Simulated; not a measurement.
# C₂H₆MoS₂: single points with varied inputs

Aim: run C₂H₆MoS₂ under a spread of inputs, and see what each costs and gives.

Computed with an electronic-structure code, Gaussian basis. Level: the settings change from run to run.

### 1 The relaxed structure

The structure was relaxed beforehand with PBE0-D4 in a triple-zeta def2 set. Mo takes a core potential in def2 sets; no spin-orbit term is included.

SMILES `[CH3][Mo]([CH3])(=[S])=[S]`, 11 atoms, charge 0, spin multiplicity 1.

Atoms are counted from 1 here; the program's logs count them from 0.

Bond lengths: C1–Mo2 2.081 Å, C1–H6 1.096 Å, C1–H7 1.096 Å, C1–H8 1.091 Å, Mo2–C3 2.081 Å, Mo2–S4 2.093 Å, Mo2–S5 2.093 Å, C3–H9 1.091 Å, C3–H10 1.096 Å, C3–H11 1.096 Å. Angles: Mo2–C1–H6 107.5°, Mo2–C1–H7 107.4°, Mo2–C1–H8 113.3°, H6–C1–H7 110.4°, H6–C1–H8 109.1°, H7–C1–H8 109.1°, C1–Mo2–C3 113.7°, C1–Mo2–S4 108.0°, C1–Mo2–S5 107.9°, C3–Mo2–S4 107.9°, C3–Mo2–S5 108.0°, S4–Mo2–S5 111.3°, Mo2–C3–H9 113.3°, Mo2–C3–H10 107.5°, Mo2–C3–H11 107.5°, H9–C3–H10 109.1°, H9–C3–H11 109.1°, H10–C3–H11 110.4°.

### 2 B97/def2-TZVPP

Set apart from the defaults: unrestricted orbitals, coordinates scaled by 1.12, finite nuclei, a point charge of -1.00 e beside it.

Input file in.yaml:

```yaml
crystal:
  periodic: [false, false, false]
  atoms:
    - {symbol: C, position_ang: [-1.913662, 0.424757, 0.381346]}
    - {symbol: Mo, position_ang: [0.084944, 0.175805, -0.791406]}
    - {symbol: C, position_ang: [1.839581, -0.639243, 0.508094]}
    - {symbol: S, position_ang: [-0.285912, -1.342785, -2.538244]}
    - {symbol: S, position_ang: [0.708986, 2.281740, -1.610401]}
    - {symbol: H, position_ang: [-2.228098, -0.679372, 0.815163]}
    - {symbol: H, position_ang: [-1.702427, 1.203681, 1.306176]}
    - {symbol: H, position_ang: [-2.825656, 0.859146, -0.306360]}
    - {symbol: H, position_ang: [2.882647, -0.767494, -0.115550]}
    - {symbol: H, position_ang: [1.496350, -1.733398, 0.945699]}
    - {symbol: H, position_ang: [2.016608, 0.153323, 1.428331]}
basis:
  gaussian: {orbitals: def2-TZVPP, nuclear_model: gaussian, point_charges: [{charge: -1.00, position_ang: [7.849, 0.628, 0.102]}]}
magnetization: {spin_polarized: true, initial_magnetization: 0}
hamiltonian: {xc: {name: B97}}
```

Started as:

```bash
$ dft run in.yaml --threads 4 --pin off --events-out ev --progress --plain --max-ram 11315MiB
```

Output:

```text
Functional definition: B97
  name "B97"
  cite "Becke, J. Chem. Phys. 107, 8554 (1997) doi:10.1063/1.475007"
  parameter cx = 0.1943
  parameter cx0 = 0.8094
  parameter cx1 = 0.5073
  parameter cx2 = 0.7481
  parameter css0 = 0.1737
  parameter css1 = 2.3487
  parameter css2 = -2.4868
  parameter cos0 = 0.9454
  parameter cos1 = 0.7471
  parameter cos2 = -4.5961
  exchange = spin_sum(e_x_unif_s*poly(b97_u_x, cx0, cx1, cx2)) + cx*exact_x
  correlation = spin_sum(e_c_pw_same_spin*poly(b97_u_same, css0, css1, css2))
      + integral(e_c_pw_opposite_spin*poly(b97_u_opposite, cos0, cos1, cos2))
1668 factors; their error is unknown
mean field evaluation 1: about -25683.8905 eV, gradient 5.1e1 eV
mean field evaluation 2: about -25544.7337 eV, gradient 1.8e2 eV
mean field evaluation 4: about -25685.6248 eV, gradient 5.0e1 eV
mean field evaluation 8: about -25696.1063 eV, gradient 2.6e0 eV
mean field evaluation 16: about -25696.1820 eV, gradient 1.1e-2 eV
mean field evaluation 32: about -25696.1820 eV, gradient 5.9e-6 eV
mean field -25696.18195346 eV, -944.3172692920 hartree, gradient 5.9e-6 eV, S^2 0.000000; 3 other end points of the search recorded, 0 dependent functions left out
reference -25696.18199071 eV, -944.3172706609 hartree; 32, 32 occupied and 254, 254 virtual orbitals, 1668 factors
Total energy: -25696.18199071 eV, -944.3172706609 hartree
```

Run time: 48 s. Hardware: 4 threads of Arm Neoverse V2, shared host; peak memory 1.9 GiB.

⟨S²⟩ 0.000.

### 3 CAM-B3LYP/def2-mTZVP

Set apart from the defaults: D3(BJ) dispersion, high accuracy, the search for lower states set to off.

Input file in.yaml:

```yaml
crystal:
  periodic: [false, false, false]
  atoms:
    - {symbol: C, position_ang: [-1.708627, 0.379248, 0.340487]}
    - {symbol: Mo, position_ang: [0.075843, 0.156969, -0.706613]}
    - {symbol: C, position_ang: [1.642483, -0.570752, 0.453655]}
    - {symbol: S, position_ang: [-0.255278, -1.198915, -2.266289]}
    - {symbol: S, position_ang: [0.633023, 2.037268, -1.437858]}
    - {symbol: H, position_ang: [-1.989373, -0.606582, 0.727824]}
    - {symbol: H, position_ang: [-1.520024, 1.074715, 1.166229]}
    - {symbol: H, position_ang: [-2.522907, 0.767095, -0.273536]}
    - {symbol: H, position_ang: [2.573792, -0.685263, -0.103169]}
    - {symbol: H, position_ang: [1.336026, -1.547676, 0.844374]}
    - {symbol: H, position_ang: [1.800543, 0.136895, 1.275295]}
basis:
  gaussian: {orbitals: def2-mTZVP}
hamiltonian: {xc: {name: CAM-B3LYP}, dispersion: d3bj}
accuracy: high
scf: {lower_state_search: off}
output: {forces: true}
```

The command is unchanged.

Output, cut to the lines that bear on the results:

```text
Functional definition: CAM-B3LYP
  name "CAM-B3LYP"
  cite "Yanai, Tew & Handy, Chem. Phys. Lett. 393, 51 (2004) doi:10.1016/j.cplett.2004.06.011"
  cite "Iikura, Tsuneda, Yanai & Hirao, J. Chem. Phys. 115, 3540 (2001) doi:10.1063/1.1383587"
  cite "Becke, Phys. Rev. A 38, 3098 (1988) doi:10.1103/PhysRevA.38.3098"
  cite "Lee, Yang & Parr, Phys. Rev. B 37, 785 (1988) doi:10.1103/PhysRevB.37.785"
  cite "Vosko, Wilk & Nusair, Can. J. Phys. 58, 1200 (1980) doi:10.1139/p80-159"
[...]
  # Exact exchange under (alpha + beta erf(omega r))/r, Becke's under what is left of 1/r.
[...]
2739 factors; integrals over basis functions are off by at most 4.2e-8 eV
617 factors; integrals over basis functions are off by at most 1.9e-9 eV
[...]
mean field -25699.03283261 eV, -944.4220371682 hartree, gradient 4.3e-8 eV, S^2 0.000000; 0 other end points of the search recorded, 0 dependent functions left out
[...]
Atom 2 at     1.642483    -0.570752     0.453655 Å, force     0.111834    -0.063762     0.125819 eV/Å
Atom 3 at    -0.255278    -1.198915    -2.266289 Å, force    -0.065296    -0.262798    -0.286097 eV/Å
Atom 4 at     0.633023     2.037268    -1.437858 Å, force     0.106055     0.357463    -0.126708 eV/Å
Atom 5 at    -1.989373    -0.606582     0.727824 Å, force    -0.023318     0.114464    -0.009900 eV/Å
Atom 6 at    -1.520024     1.074715     1.166229 Å, force    -0.075191    -0.070299    -0.058237 eV/Å
Atom 7 at    -2.522907     0.767095    -0.273536 Å, force     0.047625    -0.037507     0.089256 eV/Å
Atom 8 at     2.573792    -0.685263    -0.103169 Å, force    -0.065201    -0.003641     0.085886 eV/Å
Atom 9 at     1.336026    -1.547676     0.844374 Å, force     0.081273     0.085385    -0.006578 eV/Å
Atom 10 at     1.800543     0.136895     1.275295 Å, force     0.030029    -0.099687    -0.054184 eV/Å
Dipole moment:    -0.056359    -0.130722     0.571389 e Å
Checks for a lower state left out: stability, starts, cluster_reference, orbital_swaps, neighbouring_geometries, increment
```

Wall time 6.5 s (4 threads of Arm Neoverse V2, shared host); peak memory 0.64 GiB.

Largest force 0.394 eV/Å, dipole 2.83 D.

### 4 BHLYP/def2-SVP

Set apart from the defaults: high accuracy.

in.yaml, as its differences from that of step 3:

```diff
@@ -15,6 +15,5 @@
 basis:
-  gaussian: {orbitals: def2-mTZVP}
-hamiltonian: {xc: {name: CAM-B3LYP}, dispersion: d3bj}
+  gaussian: {orbitals: def2-SVP}
+hamiltonian: {xc: {name: BHLYP}}
 accuracy: high
-scf: {lower_state_search: off}
 output: {forces: true}
```

Launched as before.

Output, cut to the lines that bear on the results:

```text
Functional definition: BHLYP
  name "BHLYP"
  cite "Becke, J. Chem. Phys. 98, 1372 (1993) doi:10.1063/1.464304"
  cite "Becke, Phys. Rev. A 38, 3098 (1988) doi:10.1103/PhysRevA.38.3098"
  cite "Lee, Yang & Parr, Phys. Rev. B 37, 785 (1988) doi:10.1103/PhysRevB.37.785"
[...]
2880 factors; integrals over basis functions are off by at most 7.2e-9 eV
[...]
mean field -25686.40122186 eV, -943.9578340353 hartree, gradient 4.1e-8 eV, S^2 0.000000; 0 other end points of the search recorded, 0 dependent functions left out
[...]
reference -25686.40125704 eV, -943.9578353279 hartree; 32, 32 occupied and 93, 93 virtual orbitals, 2880 factors
Total energy: -25686.40125704 eV, -943.9578353279 hartree
Atom 0 at    -1.708627     0.379248     0.340487 Å, force    -0.001933    -0.019071     0.086199 eV/Å
Atom 1 at     0.075843     0.156969    -0.706613 Å, force     0.031365     0.072545    -0.319255 eV/Å
Atom 2 at     1.642483    -0.570752     0.453655 Å, force    -0.014532    -0.018746     0.084963 eV/Å
Atom 3 at    -0.255278    -1.198915    -2.266289 Å, force     0.003462     0.021357     0.059321 eV/Å
Atom 4 at     0.633023     2.037268    -1.437858 Å, force    -0.013524    -0.044566     0.043098 eV/Å
Atom 5 at    -1.989373    -0.606582     0.727824 Å, force    -0.020069    -0.005866     0.023933 eV/Å
Atom 6 at    -1.520024     1.074715     1.166229 Å, force    -0.018057     0.002083     0.025242 eV/Å
Atom 7 at    -2.522907     0.767095    -0.273536 Å, force    -0.028910     0.014587    -0.028960 eV/Å
Atom 8 at     2.573792    -0.685263    -0.103169 Å, force     0.034267    -0.002296    -0.026585 eV/Å
Atom 9 at     1.336026    -1.547676     0.844374 Å, force     0.012981    -0.013943     0.025056 eV/Å
Atom 10 at     1.800543     0.136895     1.275295 Å, force     0.014949    -0.006083     0.026988 eV/Å
Dipole moment:    -0.059508    -0.138032     0.603274 e Å
```

Run time: 8 s. Hardware: 4 threads of Arm Neoverse V2, shared host; peak memory 0.66 GiB.

Largest force 0.329 eV/Å, dipole 2.99 D.

### 5 HSE06/def2-TZVP

Set apart from the defaults: coordinates scaled by 0.96.

Input file in.yaml:

```yaml
crystal:
  periodic: [false, false, false]
  atoms:
    - {symbol: C, position_ang: [-1.640282, 0.364078, 0.326868]}
    - {symbol: Mo, position_ang: [0.072809, 0.150690, -0.678348]}
    - {symbol: C, position_ang: [1.576783, -0.547922, 0.435509]}
    - {symbol: S, position_ang: [-0.245067, -1.150959, -2.175638]}
    - {symbol: S, position_ang: [0.607702, 1.955777, -1.380344]}
    - {symbol: H, position_ang: [-1.909799, -0.582319, 0.698711]}
    - {symbol: H, position_ang: [-1.459223, 1.031726, 1.119579]}
    - {symbol: H, position_ang: [-2.421991, 0.736411, -0.262595]}
    - {symbol: H, position_ang: [2.470840, -0.657852, -0.099042]}
    - {symbol: H, position_ang: [1.282585, -1.485769, 0.810599]}
    - {symbol: H, position_ang: [1.728521, 0.131420, 1.224284]}
basis:
  gaussian: {orbitals: def2-TZVP}
hamiltonian: {xc: {name: HSE06}}
output: {forces: true}
```

Same command.

Output, cut to the lines that bear on the results:

```text
Functional definition: HSE06
  name "HSE06"
  cite "Heyd, Scuseria & Ernzerhof, J. Chem. Phys. 118, 8207 (2003) doi:10.1063/1.1564060"
  cite "Krukau, Vydrov, Izmaylov & Scuseria, J. Chem. Phys. 125, 224106 (2006) doi:10.1063/1.2404663"
  cite "Heyd & Scuseria, J. Chem. Phys. 120, 7274 (2004) doi:10.1063/1.1668634"
  cite "Ernzerhof & Perdew, J. Chem. Phys. 109, 3313 (1998) doi:10.1063/1.476928"
  cite "Perdew, Burke & Ernzerhof, Phys. Rev. Lett. 77, 3865 (1996) doi:10.1103/PhysRevLett.77.3865"
  parent pbe
[...]
  # The whole range is PBE's own exchange, as in plane waves. The composition of these papers is wPBEh.
[...]
1544 factors; their error is unknown
109 factors; integrals over basis functions are off by at most 6.8e-7 eV
[...]
Atom 1 at     0.072809     0.150690    -0.678348 Å, force    -0.187223    -0.434485     1.895952 eV/Å
Atom 2 at     1.576783    -0.547922     0.435509 Å, force     0.094244    -0.020545    -0.020506 eV/Å
Atom 3 at    -0.245067    -1.150959    -2.175638 Å, force    -0.534783    -2.194117    -2.575049 eV/Å
Atom 4 at     0.607702     1.955777    -1.380344 Å, force     0.910084     3.064874    -1.227993 eV/Å
Atom 5 at    -1.909799    -0.582319     0.698711 Å, force    -0.449974    -1.488174     0.584584 eV/Å
Atom 6 at    -1.459223     1.031726     1.119579 Å, force     0.261538     1.061251     1.247858 eV/Å
Atom 7 at    -2.421991     0.736411    -0.262595 Å, force    -1.304683     0.599195    -0.902451 eV/Å
Atom 8 at     2.470840    -0.657852    -0.099042 Å, force     1.475903    -0.199384    -0.810964 eV/Å
Atom 9 at     1.282585    -1.485769     0.810599 Å, force    -0.439817    -1.487048     0.590962 eV/Å
Atom 10 at     1.728521     0.131420     1.224284 Å, force     0.264285     1.066997     1.244371 eV/Å
Dipole moment:    -0.055524    -0.128783     0.562942 e Å
```

Run time: 4.2 s. Hardware: 4 threads of Arm Neoverse V2, shared host; peak memory 0.7 GiB.

Largest force 3.425 eV/Å, dipole 2.79 D.

### 6 wB97X/x2c-TZVPPall

Options: atoms shaken by 0.15 Å, the search for lower states set to light.

Input file in.yaml:

```yaml
crystal:
  periodic: [false, false, false]
  atoms:
    - {symbol: C, position_ang: [-1.626161, 0.456618, 0.484347]}
    - {symbol: Mo, position_ang: [0.111200, 0.161813, -0.976591]}
    - {symbol: C, position_ang: [1.612504, -0.601115, 0.319279]}
    - {symbol: S, position_ang: [-0.388765, -1.255853, -2.373324]}
    - {symbol: S, position_ang: [0.494395, 1.969314, -1.279533]}
    - {symbol: H, position_ang: [-1.967092, -0.319824, 0.789225]}
    - {symbol: H, position_ang: [-1.584525, 0.980467, 1.140738]}
    - {symbol: H, position_ang: [-2.646073, 0.992667, -0.251908]}
    - {symbol: H, position_ang: [2.532532, -0.624608, -0.222597]}
    - {symbol: H, position_ang: [1.590093, -1.654441, 0.751707]}
    - {symbol: H, position_ang: [1.795236, -0.106541, 1.114884]}
basis:
  gaussian: {orbitals: x2c-TZVPPall}
hamiltonian: {xc: {name: wB97X}}
scf: {lower_state_search: light}
```

Same command.

Output, cut to the lines that bear on the results:

```text
Functional definition: wB97X
  name "wB97X"
  cite "Chai & Head-Gordon, J. Chem. Phys. 128, 084106 (2008) doi:10.1063/1.2834918"
  cite "Becke, J. Chem. Phys. 107, 8554 (1997) doi:10.1063/1.475007"
[...]
  # The coefficients of nought are those of the uniform gas.
[...]
      + exact_x_lr(omega)
[...]
      + integral(e_c_pw_opposite_spin*poly(b97_u_opposite, 1, cos1, cos2, cos3, cos4))
1926 factors; their error is unknown
368 factors; integrals over basis functions are off by at most 1.0e-5 eV
[...]
mean field -134067.64697064 eV, -4926.8951518560 hartree, gradient 2.9e-5 eV, S^2 0.000000; 0 other end points of the search recorded, 0 dependent functions left out
reference -134067.64692617 eV, -4926.8951502216 hartree; 46, 46 occupied and 263, 263 virtual orbitals, 1926 factors
Total energy: -134067.64692617 eV, -4926.8951502216 hartree
Relativity: scalar
```

Run time: 15 s. Hardware: 4 threads of Arm Neoverse V2, shared host; peak memory 1.2 GiB.

### 7 r2SCAN50/def2-TZVP

This run has charge +1, multiplicity 2.

Input file in.yaml:

```yaml
crystal:
  periodic: [false, false, false]
  atoms:
    - {symbol: C, position_ang: [-1.708627, 0.379248, 0.340487]}
    - {symbol: Mo, position_ang: [0.075843, 0.156969, -0.706613]}
    - {symbol: C, position_ang: [1.642483, -0.570752, 0.453655]}
    - {symbol: S, position_ang: [-0.255278, -1.198915, -2.266289]}
    - {symbol: S, position_ang: [0.633023, 2.037268, -1.437858]}
    - {symbol: H, position_ang: [-1.989373, -0.606582, 0.727824]}
    - {symbol: H, position_ang: [-1.520024, 1.074715, 1.166229]}
    - {symbol: H, position_ang: [-2.522907, 0.767095, -0.273536]}
    - {symbol: H, position_ang: [2.573792, -0.685263, -0.103169]}
    - {symbol: H, position_ang: [1.336026, -1.547676, 0.844374]}
    - {symbol: H, position_ang: [1.800543, 0.136895, 1.275295]}
basis:
  gaussian: {orbitals: def2-TZVP}
total_charge: 1
magnetization: {spin_polarized: true, initial_magnetization: 1}
hamiltonian: {xc: {name: r2SCAN50}}
```

The command is unchanged.

Output, cut to the lines that bear on the results:

```text
Functional definition: r2SCAN50
  name "r2SCAN50"
  cite "Bursch, Neugebauer, Ehlert & Grimme, J. Chem. Phys. 156, 134105 (2022) doi:10.1063/5.0086040"
  cite "Furness, Kaplan, Ning, Perdew & Sun, J. Phys. Chem. Lett. 11, 8208 (2020) doi:10.1021/acs.jpclett.0c02405"
  cite "Furness, Kaplan, Ning, Perdew & Sun, J. Phys. Chem. Lett. 11, 9248 (2020) doi:10.1021/acs.jpclett.0c03077"
  parent r2scan
[...]
1723 factors; their error is unknown
[...]
mean field -25687.47271370 eV, -943.9972106340 hartree, gradient 2.2e-5 eV, S^2 0.964233; 2 other end points of the search recorded, 0 dependent functions left out
reference -25687.47272274 eV, -943.9972109664 hartree; 32, 31 occupied and 180, 181 virtual orbitals, 1723 factors
Total energy: -25687.47272274 eV, -943.9972109664 hartree
```

Run time: 30 s. Hardware: 4 threads of Arm Neoverse V2, shared host; peak memory 1.4 GiB.

⟨S²⟩ 0.964. The spin excess of 0.21 shows a contaminated determinant.

### 8 wB97/def2-TZVPD

This run has multiplicity 3, a point charge of 2.00 e beside it.

in.yaml, as its differences from that of step 7:

```diff
@@ -15,5 +15,4 @@
 basis:
-  gaussian: {orbitals: def2-TZVP}
-total_charge: 1
-magnetization: {spin_polarized: true, initial_magnetization: 1}
-hamiltonian: {xc: {name: r2SCAN50}}
+  gaussian: {orbitals: def2-TZVPD, point_charges: [{charge: 2.00, position_ang: [6.685, -0.250, 0.351]}]}
+magnetization: {spin_polarized: true, initial_magnetization: 2}
+hamiltonian: {xc: {name: wB97}}
```

The command is unchanged.

Output, cut to the lines that bear on the results:

```text
Functional definition: wB97
  name "wB97"
  cite "Chai & Head-Gordon, J. Chem. Phys. 128, 084106 (2008) doi:10.1063/1.2834918"
  cite "Becke, J. Chem. Phys. 107, 8554 (1997) doi:10.1063/1.475007"
[...]
  # The coefficients of nought are those of the uniform gas.
[...]
      + integral(e_c_pw_opposite_spin*poly(b97_u_opposite, 1, cos1, cos2, cos3, cos4))
1548 factors; their error is unknown
690 factors; integrals over basis functions are off by at most 3.7e-5 eV
[...]
mean field -25698.98818650 eV, -944.4203964539 hartree, gradient 1.0e-5 eV, S^2 2.043679; 6 other end points of the search recorded, 0 dependent functions left out
reference -25698.98816935 eV, -944.4203958236 hartree; 33, 31 occupied and 227, 229 virtual orbitals, 1548 factors
Total energy: -25698.98816935 eV, -944.4203958236 hartree
```

It took 66 s on 4 threads of Arm Neoverse V2, shared host; peak memory 1.7 GiB.

⟨S²⟩ 2.044.

### 9 RPA/def2-TZVPD

This run has charge +1, multiplicity 2, finite nuclei.

in.yaml, as its differences from that of step 8:

```diff
@@ -15,4 +15,6 @@
 basis:
-  gaussian: {orbitals: def2-TZVPD, point_charges: [{charge: 2.00, position_ang: [6.685, -0.250, 0.351]}]}
-magnetization: {spin_polarized: true, initial_magnetization: 2}
-hamiltonian: {xc: {name: wB97}}
+  gaussian: {orbitals: def2-TZVPD, nuclear_model: gaussian}
+total_charge: 1
+magnetization: {spin_polarized: true, initial_magnetization: 1}
+hamiltonian: {xc: {name: HF}}
+correlation: {method: rpa}
```

Same command.

Output, cut to the lines that bear on the results:

```text
Functional definition: HF
  name "HF"
  cite "Fock, Z. Phys. 61, 126 (1930) doi:10.1007/BF01340294"
  parent pbe
[...]
1817 factors; integrals over basis functions are off by at most 8.8e-4 eV
[...]
mean field -25622.26103238 eV, -941.6007255478 hartree, gradient 2.9e-6 eV, S^2 1.363984; 14 other end points of the search recorded, 0 dependent functions left out
12 core orbitals not correlated: weight in the atoms' cores, before any rotation towards them, 1.000 or more for the frozen orbitals, at most 0.000 for the correlated occupied ones
reference -25622.26103238 eV, -941.6007255478 hartree; 20, 19 occupied and 228, 229 virtual orbitals, 1817 factors
Total energy: -25656.01370996 eV, -942.8411135704 hartree
```

Wall time 82 s (4 threads of Arm Neoverse V2, shared host); peak memory 1.1 GiB.

⟨S²⟩ 1.364. The spin excess of 0.61 shows a contaminated determinant.

### 10 CAM-B3LYP/x2c-TZVPPall

Set apart from the defaults: D3(BJ) dispersion.

in.yaml, as its differences from that of step 9:

```diff
@@ -15,6 +15,3 @@
 basis:
-  gaussian: {orbitals: def2-TZVPD, nuclear_model: gaussian}
-total_charge: 1
-magnetization: {spin_polarized: true, initial_magnetization: 1}
-hamiltonian: {xc: {name: HF}}
-correlation: {method: rpa}
+  gaussian: {orbitals: x2c-TZVPPall}
+hamiltonian: {xc: {name: CAM-B3LYP}, dispersion: d3bj}
```

Launched as before.

Output, cut to the lines that bear on the results:

```text
Functional definition: CAM-B3LYP
  name "CAM-B3LYP"
  cite "Yanai, Tew & Handy, Chem. Phys. Lett. 393, 51 (2004) doi:10.1016/j.cplett.2004.06.011"
  cite "Iikura, Tsuneda, Yanai & Hirao, J. Chem. Phys. 115, 3540 (2001) doi:10.1063/1.1383587"
  cite "Becke, Phys. Rev. A 38, 3098 (1988) doi:10.1103/PhysRevA.38.3098"
  cite "Lee, Yang & Parr, Phys. Rev. B 37, 785 (1988) doi:10.1103/PhysRevB.37.785"
  cite "Vosko, Wilk & Nusair, Can. J. Phys. 58, 1200 (1980) doi:10.1139/p80-159"
[...]
  # Exact exchange under (alpha + beta erf(omega r))/r, Becke's under what is left of 1/r.
[...]
1931 factors; their error is unknown
388 factors; integrals over basis functions are off by at most 8.8e-5 eV
[...]
mean field -134076.97193617 eV, -4927.2378380185 hartree, gradient 3.8e-5 eV, S^2 0.000000; 0 other end points of the search recorded, 0 dependent functions left out
reference -134076.97209096 eV, -4927.2378437070 hartree; 46, 46 occupied and 263, 263 virtual orbitals, 1931 factors
Total energy: -134077.32904267 eV, -4927.2509614403 hartree
Relativity: scalar
```

It took 7.5 s on 4 threads of Arm Neoverse V2, shared host; peak memory 1.1 GiB.

### 11 The runs in one table

| level | charge | multiplicity | geometry | functions | energy (eV) | time |
| --- | --- | --- | --- | --- | --- | --- |
| B97/def2-TZVPP | 0 | 1 | scaled, point charge | 286 | -25696.182 | 48 s |
| CAM-B3LYP/def2-mTZVP | 0 | 1 | relaxed | 133 | -25699.390 | 6.5 s |
| BHLYP/def2-SVP | 0 | 1 | relaxed | 125 | -25686.401 | 8 s |
| HSE06/def2-TZVP | 0 | 1 | scaled | 212 | -25690.810 | 4.2 s |
| wB97X/x2c-TZVPPall | 0 | 1 | shaken | 309 | -134067.647 | 15 s |
| r2SCAN50/def2-TZVP | 1 | 2 | relaxed | 212 | -25687.473 | 30 s |
| wB97/def2-TZVPD | 0 | 3 | relaxed, point charge | 260 | -25698.988 | 66 s |
| RPA/def2-TZVPD | 1 | 2 | relaxed | 260 | -25656.014 | 82 s |
| CAM-B3LYP/x2c-TZVPPall | 0 | 1 | relaxed | 309 | -134077.329 | 7.5 s |

### 12 Outcome

| quantity | value |
| --- | --- |
| runs | 9 |
| quickest | HSE06/def2-TZVP, 4.2 s |
| slowest | RPA/def2-TZVPD, 82 s |
| spread of total energies, same state and geometry | 108390.9 eV |
| dipole, same state and geometry | 2.83 to 2.99 D |

What this shows: Run time spans a factor of 19, from HSE06/def2-TZVP to RPA/def2-TZVPD. The jobs differ in tasks and options as well as level. The totals spread over 108391 eV; they can't be compared across methods or bases. Some of these runs are scalar-relativistic and others not, which shifts the totals of all-electron atoms past neon by several eV an atom and more; core potentials, where a basis has them, take the core out of the total altogether. At the PBE0-D4/def2-TZVP geometry and in the same state, the sound runs without point charges leave forces up to 0.39 eV/Å (CAM-B3LYP/def2-mTZVP), against 3.4 eV/Å where the atoms were moved.
